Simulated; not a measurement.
# Au: superlattices, part 2 of 4

This session works out the formation energy and gap of short-period superlattices, starting from Au.

DFT PBE, scalar-relativistic, plane waves, PAW.

## 5. Full relaxation (Ir)

The COD entry's cell or inner coordinates are ideal or old and differ from later refinements, so a difference from it is no clean test against experiment.

The input, input.yaml:

```yaml
crystal:
  lattice:
    - [0.0, 1.9376272249, 1.9376272249]
    - [1.9376272249, 0.0, 1.9376272249]
    - [1.9376272249, 1.9376272249, 0.0]
  atoms:
    - { symbol: Ir, position: [0.0, 0.0, 0.0] }
basis:
  ecutwfc: 420
kpoints:
  mp_grid: { grid: [18, 18, 18] }
hamiltonian:
  xc: pbe
scf:
  occupations: { method: gaussian, width: 0.1 }
output:
  forces: true
  stress: true
  eigenvalues: true
  write_density: true
  write_potential: true
  elf: true
  volumetric_format: npy
relax:
  adjacent_minimum: "off"
  f_tol: 0.005
  max_steps: 80
  cell: { stress_tol: 0.05 }
```

Launch:

```sh
$ dft run input.yaml --threads 2 --pin off --max-ram 5120MiB --backend cpu --events-out ev --progress --plain --runs-dir out
```

The log of the run:

```text
Warning: RAYON_NUM_THREADS=2 ignored (pool sized by the plan → 2); use --threads N
Engine: dft, x86_64-unknown-linux-gnu
Pseudopotentials: kind: paw
Pseudopotential: Ir, paw, valence charge 17, recommended cutoff 420 eV (normal), Ir.paw
Functional definition: PBE
  parameter kappa = 0.804
  parameter beta = 0.06672455060314922
  exchange = pbe_x(kappa = kappa, mu = beta*pi^2/3)
  correlation = pbe_c(beta = beta)
Crystal: 1 atoms, lattice volume = 14.549 Å³
Basis set: ecut = 420 eV, 283 PW (Γ), exchange–correlation on 40×40×40 points (8 copies of the dense FFT grid, shifted against one another)
Bands: 13, of which v1, the nominal top of the filled ones, is band 9 counted from 1 (8 counted from 0)
Symmetry: 48 space group operations
Space group: Fm-3m (ITA 225), of the structure as read, at distance tolerance 2.4e-5 Å
k-points: 195 of 5832
Non-local potential: Ir, projectors of the file, l = 0: 3, l = 1: 2, l = 2: 2, l = 3: 1
PAW form: soft (Blöchl's): semilocal exchange-correlation on the pseudo side does not see the compensation charge
PAW one-centre angular grid: Ir, 590 points (default); XC on 64 Gauss nodes
Initial density: superposition of atomic densities (neutral atoms: chi_scale 0, normalization atom), corrected by the library's trained network
Initial wavefunctions: pseudopotential atomic-orbital guess
Functional: x = pbe(κ = 0.804, μ = 0.2195149727645171), c = pbe(β = 0.06672455060314922)
SCF iter   1: F=—  HF=-11935.312142 eV  |F-HF|=—  |Δ(HF+E_count)|=         —  Δρ=3.90e-3  dr2=2.79e-4  ethr=1.77e-3  ⟨swp⟩=5.0  Hψ=12692  notcnv=0
preconditioner: auto → none  [metal: Δε(μ)=0.008 eV  Ē_g=13.897 eV  σ=0.100 eV  W_gap=0.05  n_scr=0 (ndim 8)  ℏωp=29.2 eV  f_vac=0.000  D(μ)=1.07/eV (n_scr^D=14)]
SCF iter   2: F=—  HF=-11935.312884 eV  |F-HF|=—  |Δ(HF+E_count)|=   7.42e-4  Δρ=2.02e-3  dr2=7.85e-5  ethr=1.64e-6  ⟨swp⟩=2.7  Hψ=5437  notcnv=0
SCF iter   3: F=—  HF=-11935.313194 eV  |F-HF|=—  |Δ(HF+E_count)|=   3.10e-4  Δρ=2.91e-4  dr2=1.16e-5  ethr=4.62e-7  ⟨swp⟩=2.0  Hψ=3354  notcnv=0
SCF iter   4: F=—  HF=-11935.313190 eV  |F-HF|=—  |Δ(HF+E_count)|=   3.73e-6  Δρ=8.27e-5  dr2=6.45e-7  ethr=6.80e-8  ⟨swp⟩=2.3  Hψ=3319  notcnv=0
iter 5 did not close the SCF: its close was put off for the readings that it lacked (scf_convergence_deferred on its scf_iter line)
SCF iter   5: F=-11935.313190 eV  HF=-11935.313190 eV  |F-HF|=3.30e-8  |Δ(HF+E_count)|=   1.64e-7  Δρ=3.05e-5  dr2=7.74e-8  ethr=3.80e-9  ⟨swp⟩=1.2  Hψ=2553  notcnv=0
SCF iter   6: F=-11935.313190 eV  HF=-11935.313190 eV  |F-HF|=6.22e-10  |Δ(HF+E_count)|=   1.54e-8  Δρ=3.18e-6  dr2=9.62e-10  ethr=4.56e-10  ⟨swp⟩=6.2  Hψ=13432  notcnv=0
SCF 1 converged in 6 iterations: F = -11935.313190 eV  dr2 = 9.62e-10
relax step   1: F+E_penalty+E_count = -11935.31318965 eV  Δ(F+E_penalty+E_count) = +0.000e0 eV  max|allowed force component| = 0.000e0 eV/Å  Δτ_max = 0.0000 Å  P = -1.247 GPa  Ω = 14.549 Å³  (6 SCF iters, dr2 threshold 1.00e-7 eV, accepted)
Crystal: 1 atoms, lattice volume = 14.397 Å³
Initial density: handed on by an earlier stage of this run
Initial wavefunctions: those handed on with the density
iter 1 solved again at ethr=1.07e-7 eV; its pass at ethr=3.10e-3 eV (dr2=1.82e-5 eV) is discarded
SCF iter   1: F=—  HF=-11935.312729 eV  |F-HF|=—  |Δ(HF+E_count)|=         —  Δρ=4.73e-4  dr2=2.01e-5  ethr=1.07e-7  ⟨swp⟩=2.1  Hψ=16787  notcnv=0
preconditioner: auto → none  [metal: Δε(μ)=0.010 eV  Ē_g=14.021 eV  σ=0.100 eV  W_gap=0.05  n_scr=0 (ndim 8)  ℏωp=29.4 eV  f_vac=0.000  D(μ)=1.05/eV (n_scr^D=14)]
SCF iter   2: F=—  HF=-11935.312726 eV  |F-HF|=—  |Δ(HF+E_count)|=   2.91e-6  Δρ=1.99e-4  dr2=1.50e-6  ethr=1.07e-7  ⟨swp⟩=2.1  Hψ=3491  notcnv=0
SCF iter   3: F=—  HF=-11935.312727 eV  |F-HF|=—  |Δ(HF+E_count)|=   7.54e-7  Δρ=8.72e-5  dr2=2.88e-7  ethr=8.81e-9  ⟨swp⟩=1.3  Hψ=2857  notcnv=0
SCF iter   4: F=-11935.312727 eV  HF=-11935.312727 eV  |F-HF|=1.33e-10  |Δ(HF+E_count)|=   2.46e-7  Δρ=4.08e-6  dr2=7.07e-10  ethr=5.88e-10  ⟨swp⟩=7.1  Hψ=12601  notcnv=0
SCF 2 converged in 4 iterations: F = -11935.312727 eV  dr2 = 7.07e-10
relax step   2: F+E_penalty+E_count = -11935.31272721 eV  Δ(F+E_penalty+E_count) = +4.624e-4 eV  max|allowed force component| = 0.000e0 eV/Å  Δτ_max = 0.0000 Å  P = +2.424 GPa  Ω = 14.397 Å³  energy of the carried Pulay correction = +7.659e-5 eV  (4 SCF iters, dr2 threshold 1.00e-7 eV, rejected (line search))
Crystal: 1 atoms, lattice volume = 14.497 Å³
iter 1 solved again at ethr=3.91e-8 eV; its pass at ethr=3.10e-3 eV (dr2=6.65e-6 eV) is discarded
SCF iter   1: F=—  HF=-11935.313422 eV  |F-HF|=—  |Δ(HF+E_count)|=         —  Δρ=3.09e-4  dr2=8.66e-6  ethr=3.91e-8  ⟨swp⟩=2.4  Hψ=16682  notcnv=0
preconditioner: auto → none  [metal: Δε(μ)=0.008 eV  Ē_g=13.940 eV  σ=0.100 eV  W_gap=0.05  n_scr=0 (ndim 8)  ℏωp=29.3 eV  f_vac=0.000  D(μ)=1.06/eV (n_scr^D=14)]
SCF iter   2: F=—  HF=-11935.313422 eV  |F-HF|=—  |Δ(HF+E_count)|=   1.18e-7  Δρ=1.30e-4  dr2=6.50e-7  ethr=3.91e-8  ⟨swp⟩=2.0  Hψ=3458  notcnv=0
SCF iter   3: F=—  HF=-11935.313421 eV  |F-HF|=—  |Δ(HF+E_count)|=   5.63e-7  Δρ=5.69e-5  dr2=1.25e-7  ethr=3.82e-9  ⟨swp⟩=1.2  Hψ=2816  notcnv=0
SCF iter   4: F=—  HF=-11935.313422 eV  |F-HF|=—  |Δ(HF+E_count)|=   1.06e-7  Δρ=2.61e-6  dr2=2.90e-10  ethr=7.32e-10  ⟨swp⟩=2.0  Hψ=3526  notcnv=0
SCF iter   5: F=-11935.313422 eV  HF=-11935.313422 eV  |F-HF|=9.09e-12  |Δ(HF+E_count)|=  1.44e-10  Δρ=6.60e-8  dr2=4.51e-13  ethr=1.00e-12  ⟨swp⟩=5.5  Hψ=9824  notcnv=0
SCF 3 converged in 5 iterations: F = -11935.313422 eV  dr2 = 4.51e-13
relax step   3: F+E_penalty+E_count = -11935.31342155 eV  Δ(F+E_penalty+E_count) = -2.319e-4 eV  max|allowed force component| = 0.000e0 eV/Å  Δτ_max = 0.0000 Å  P = -0.018 GPa  Ω = 14.497 Å³  energy of the carried Pulay correction = +2.611e-5 eV  (5 SCF iters, accepted)
Initial wavefunctions: pseudopotential atomic-orbital guess (no wavefunctions were taken with the density)
iter 1 solved again at ethr=2.80e-8 eV; its pass at ethr=3.10e-3 eV (dr2=4.76e-6 eV) is discarded
SCF iter   1: F=—  HF=-11935.313394 eV  |F-HF|=—  |Δ(HF+E_count)|=         —  Δρ=1.22e-5  dr2=3.59e-9  ethr=2.80e-8  ⟨swp⟩=3.0  Hψ=19479  notcnv=0
preconditioner: auto → none  [metal: Δε(μ)=0.009 eV  Ē_g=13.940 eV  σ=0.100 eV  W_gap=0.05  n_scr=0 (ndim 8)  ℏωp=29.3 eV  f_vac=0.000  D(μ)=1.06/eV (n_scr^D=14)]
SCF iter   2: F=—  HF=-11935.313394 eV  |F-HF|=—  |Δ(HF+E_count)|=   7.33e-8  Δρ=5.71e-6  dr2=7.03e-10  ethr=2.11e-11  ⟨swp⟩=2.1  Hψ=4104  notcnv=0
SCF iter   3: F=—  HF=-11935.313394 eV  |F-HF|=—  |Δ(HF+E_count)|=  7.82e-11  Δρ=6.50e-7  dr2=3.51e-11  ethr=4.14e-12  ⟨swp⟩=3.0  Hψ=3663  notcnv=0
SCF iter   4: F=-11935.313394 eV  HF=-11935.313394 eV  |F-HF|=5.46e-12  |Δ(HF+E_count)|=  5.46e-12  Δρ=2.21e-7  dr2=1.67e-12  ethr=1.00e-12  ⟨swp⟩=5.0  Hψ=9284  notcnv=0
SCF 4 converged in 4 iterations: F = -11935.313394 eV  dr2 = 1.67e-12
relax step   4: F+E_penalty+E_count = -11935.31339394 eV  Δ(F+E_penalty+E_count) = +2.761e-5 eV  max|allowed force component| = 0.000e0 eV/Å  Δτ_max = 0.0000 Å  P = -0.014 GPa  Ω = 14.497 Å³  stress off target by 1.42e-2 GPa  SCF on the basis re-selected at this cell (its energy is not comparable with the rows above)  (4 SCF iters)
basis re-selected at this cell: Δ(F+E_penalty+E_count) = +2.761e-5 eV, ΔP = +0.003 GPa vs the last step (what re-selecting the basis moved, of the pressure what is left beyond the Pulay correction that the steps carried, after the strain that the cell walked since its last selection, with what the two solves' SCF thresholds leave and, on support functions, any second-order correction that the steps lacked; it is no measure of the basis error at this ecutwfc). This SCF's stress stands 1.42e-2 GPa from its target on what of the cell is left free (relax.cell.stress_tol is 5.00e-2 GPa) and its largest allowed force component is 0.00e0 eV/Å (relax.f_tol is 5.00e-3 eV/Å): within both
SCF converged after 4 iterations
Free energy (F): -11935.313394 eV
Harris-Foulkes:  -11935.313394 eV  (|F-HF|=5.46e-12)
Internal energy: -11935.308092 eV  (E = F + TS)
E sigma→0 (E₀):  -11935.310743 eV
Entropy (-TS):   -0.005301 eV (-5.301 meV/atom)
Fermi energy:    25.077442 eV
--- Per-component energies (eV) ---
  E_band       = -93.839736
  E_kinetic    = 622.430757
  E_local      = -1091.696054  (includes V_loc(G=0)·N_el)
  E_nonlocal   = 72.521816
  E_hartree    = 417.294032
  E_xc         = -267.838757
  E_vxc        = -299.925040  (∫ρ·V_xc dr)
  E_paw        = -9223.323702  (= ΣΔE_a)
  E_vpaw       = -231.759345  (= ΣTr[D̂ρ^β])
  E_aug_tail   = 0.000054  (compensation charges beyond the density's cutoff)
  E_ewald      = -2464.696238
  E_smearing   = -0.005301  (= −TS)
  E_closure    = 0.000000  (closes the sum)
  Σ components = -11935.313394   (vs F -11935.313394, Δ=0.00e0)
--- Forces (eV/Å), atoms counted from 1 ---
  atom   1  Ir    -0.00000000     0.00000000    -0.00000000
  max |Σ_I F_I| component: 1.23e-31 eV/Å
--- Stress (GPa, compression-positive) ---
       -0.014230      -0.000000      -0.000000
       -0.000000      -0.014230       0.000000
       -0.000000       0.000000      -0.014230
  P = ⅓ Tr σ = -0.0142 GPa (-0.142 kbar)
--- Band table (eV; the first three rows and the last of 195) ---
  k-point 0: bands = ["-67.7584", "-24.2652", "-24.2652", "-24.2652", "14.1765", "21.2972", "21.2972", "21.2972", "23.8891", "23.8891", "38.7154", "44.0919", "44.0919"]
  k-point 1: bands = ["-67.7566", "-24.2878", "-24.2683", "-24.2683", "14.3113", "21.2254", "21.3551", "21.3551", "23.8514", "23.8514", "38.9468", "43.4455", "44.3141"]
  k-point 2: bands = ["-67.7515", "-24.3528", "-24.2773", "-24.2773", "14.7022", "21.0411", "21.5066", "21.5066", "23.7693", "23.7693", "39.5836", "42.1209", "44.9623"]
  k-point 194: bands = ["-67.6802", "-24.7797", "-24.7079", "-24.5408", "18.9275", "19.8470", "20.8669", "23.4083", "26.4751", "33.0052", "33.2220", "34.5072", "38.0571"]
--- Relaxed structure (3 steps of the walk, 2 accepted, 1 SCFs on fresh bases) ---
  F+E_penalty+E_count = -11935.31339394 eV   max|allowed force component| = 0.000e0 eV/Å   (the final SCF, on the basis selected at the relaxed cell)
  cell:  # Å, volume = 14.4973 Å³
    - [-1.019074406579118e-34, 1.9353188401231876, 1.9353188401231876]
    - [1.9353188401231876, -1.2738430082238977e-34, 1.9353188401231876]
    - [1.9353188401231876, 1.9353188401231876, -1.2738430082238977e-34]
  atoms:
    - { symbol: Ir, position: [0.0, 0.0, 0.0] }
```

It took 2.2 s on 2 threads of AMD EPYC 9R45 (Zen 5), shared host; peak memory 0.39 GiB.

The steps of the relaxation:

```
step  energy from step 1 (eV/cell)  largest force component (eV/Å)  pressure (GPa)  volume (Å³)
   1                        0.0000                          0.0000           -1.25        14.55
  2x                        0.0005                          0.0000            2.42        14.40
   3                       -0.0002                          0.0000           -0.02        14.50
   4                       -0.0002                          0.0000           -0.01        14.50
```

Step 1 is the start. Step 4 repeats the geometry before on a plane-wave basis chosen anew for that cell, so the energy can jump there without any move; the table keeps such jumps. 1 step was tried and not accepted (marked x).

| input's cell | before | after | change |
| --- | --- | --- | --- |
| a (Å) | 2.740 | 2.737 | -0.1 % |
| b (Å) | 2.740 | 2.737 | -0.1 % |
| c (Å) | 2.740 | 2.737 | -0.1 % |
| volume (Å³/atom) | 14.55 | 14.50 | -0.4 % |

The maps below are laid out on this run's own conventional cell (a, b, c = 3.871, 3.871, 3.871 Å).

Density in a lattice plane of the grid's cell (edges 3.87 and 3.87 Å, at 0.000 of the third edge), which holds Ir.

Ten even steps from '0' (0.17 e/Å³) to '9' (9.00 e/Å³):
```
998641000000000000014689
886421000000000000012468
554210000000000000001245
221100000000000000000112
000000000000000000000000
000000000112221100000000
000000001245554210000000
000000012468886421000000
000000014689998641000000
000000024799999742000000
000000014689998641000000
000000012468886421000000
000000001245554210000000
000000000112221100000000
000000000000000000000000
221100000000000000000112
554210000000000000001245
886421000000000000012468
998641000000000000014689
999742000000000000024799
```
Columns run along the first of these edges and rows up along the second, over one cell in 24 and 20 even steps from the bottom left corner. Atoms in the plane (fractional): Ir at (0.00, 0.00), Ir at (0.50, 0.50).

ELF in the same plane.

Ten even steps from '0' (0.14) to '9' (0.70):
```
568986321100000112368986
999874222110001122247899
998643222211111222234689
775432333222222233323457
433223332233433223332233
222233323457775432333222
111222234689998643222211
001122247899999874222110
000112368986568986321100
000112479974247997421100
000112368986568986321100
001122247899999874222110
111222234689998643222211
222233323457775432333222
433223332233433223332233
775432333222222233323457
998643222211111222234689
999874222110001122247899
568986321100000112368986
247997421100000112479974
```
Columns run along the first of these edges and rows up along the second, over one cell in 24 and 20 even steps from the bottom left corner. Atoms in the plane (fractional): Ir at (0.00, 0.00), Ir at (0.50, 0.50).

Both are smooth fields of the valence electrons: close to the nuclei they are not physical.

## 6. The 1/2 superlattice along [001]

Cell and atoms relax; the formation energy counts from both relaxed end members (-13149.3288 eV an atom, and -11935.3107 eV an atom for Ir).

The cell holds 1 Au, 2 Ir: a = 2.805 Å, b = 2.805 Å, c = 6.272 Å, α = 102.92°, β = 102.92°, γ = 90.00°.

## 7. The relaxation run

The input, input.yaml:

```yaml
crystal:
  lattice:
    - [0.0, -2.8047128058, 0.0]
    - [2.8047128058, 0.0, 0.0]
    - [-1.4023564029, 1.4023564029, 5.9496943328]
  atoms:
    - { symbol: Au, position: [0.0, 0.0, 0.0] }
    - { symbol: Ir, position: [0.6666666667, 0.6666666667, 0.3333333333] }
    - { symbol: Ir, position: [0.3333333333, 0.3333333333, 0.6666666667] }
basis:
  ecutwfc: 420
kpoints:
  mp_grid: { grid: [14, 14, 14] }
hamiltonian:
  xc: pbe
scf:
  occupations: { method: gaussian, width: 0.1 }
output:
  forces: true
  stress: true
  eigenvalues: true
  populations: true
relax:
  adjacent_minimum: "off"
  f_tol: 0.01
  max_steps: 45
  cell: { stress_tol: 0.05 }
```

Launch:

```sh
$ dft run input.yaml --threads 2 --pin off --max-ram 5120MiB --backend cpu --events-out ev --progress --plain --runs-dir out
```

The log of the run, shortened:

```text
Warning: RAYON_NUM_THREADS=2 ignored (pool sized by the plan → 2); use --threads N
[...]
[... 1 set-up line as earlier in the session ...]
Pseudopotential: Au, paw, valence charge 19, recommended cutoff 420 eV (normal), Au.paw
[... 2 set-up lines as earlier in the session ...]
[...]
Crystal: 3 atoms, lattice volume = 46.803 Å³
[...]
relax step   4: F+E_penalty+E_count = -37019.21754689 eV  Δ(F+E_penalty+E_count) = -8.779e-2 eV  max|allowed force component| = 5.998e-2 eV/Å  Δτ_max = 0.0041 Å  P = -0.230 GPa  Ω = 47.150 Å³  energy of the carried Pulay correction = -1.495e-4 eV  (6 SCF iters, dr2 threshold 3.00e-7 eV, accepted)
[...]
SCF iter   6: F=-37019.220028 eV  HF=-37019.220028 eV  |F-HF|=9.31e-10  |Δ(HF+E_count)|=  5.38e-10  Δρ=1.02e-6  dr2=1.36e-9  ethr=1.63e-11  ⟨swp⟩=1.1  Hψ=20523  notcnv=0
[...]
```

[end of part 2 of 4]
